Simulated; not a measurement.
Write the native input for the program that does the following.

- Task: single point
- Functional: r2SCAN0
- Potentials or basis: built-in PAW
- Cutoff: 500 eV (not typed: the program's choice for these potentials)
- k mesh: 4 × 4 × 3
- Occupations: fermi-dirac, width 0.05 eV
- Spin: collinear spin, ferromagnetic start
- Starting moments: [0.0, 0.0, 2.0, 2.0] μB
- Share of exact exchange: 0.25

Crystal: VSb.

```
Sb V
1.0
     4.14006    0.00000    0.00000
    -2.07003    3.58540    0.00000
     0.00000    0.00000    5.59092
Sb V
2 2
Direct
  0.33333 0.66667 0.75000
  0.66667 0.33333 0.25000
  0.00000 0.00000 0.50000
  0.00000 0.00000 0.00000
```

The cell comes from a database or a generator and needn't be the stable form of this composition.

These files were run (other wordings do the same):

input.yaml

```yaml
crystal:
  lattice:
    - [4.1400578263, 0.0, 0.0]
    - [-2.0700289132, 3.5853952507, 0.0]
    - [0.0, 0.0, 5.590919]
  atoms:
    - { symbol: Sb, position: [0.3333333333, 0.6666666667, 0.75] }
    - { symbol: Sb, position: [0.6666666667, 0.3333333333, 0.25] }
    - { symbol: V, position: [0.0, 0.0, 0.5], spin: 2.0 }
    - { symbol: V, position: [0.0, 0.0, 0.0], spin: 2.0 }
hamiltonian:
  xc: { exchange: r2scan, correlation: r2scan, exx: { coeff: 0.25 } }
  pseudopotentials: { kind: paw }
magnetization:
  spin_polarized: true
kpoints:
  mp_grid: { grid: [4, 4, 3] }
scf:
  occupations: { method: fermi_dirac, width: 0.05 }
output:
  forces: true
  stress: true
  eigenvalues: true
  write_density: true
  write_potential: true
  elf: true
  volumetric_format: npy
```

Potentials or basis: built-in PAW.

Launch:

```bash
$ dft run input.yaml --threads 2 --pin off --max-ram 5632MiB --backend cpu --events-out ev --progress --plain --runs-dir out
```

It gave:

* Pressure: 4.7 GPa
* Band gap on the k mesh: none (metal or under the smearing width)
* Net moment: 4.13 μB per cell
* Absolute moment: 5.56 μB per cell
* Site moments: Sb -0.23; V +2.16 μB

Caveat: the k mesh is coarse (spacing up to 0.44 Å⁻¹), so the values aren't converged, least of all with exact exchange; the magnetic or orbital state may not be the lowest; the PAW data sets come from PBE, with cores solved anew for the run's functional, which leaves a small shift of forces and pressure; the thresholds are loose for stress.

It took 2.5 min on 2 threads of Arm Neoverse V1 (shared host), peak memory 1.4 GiB.
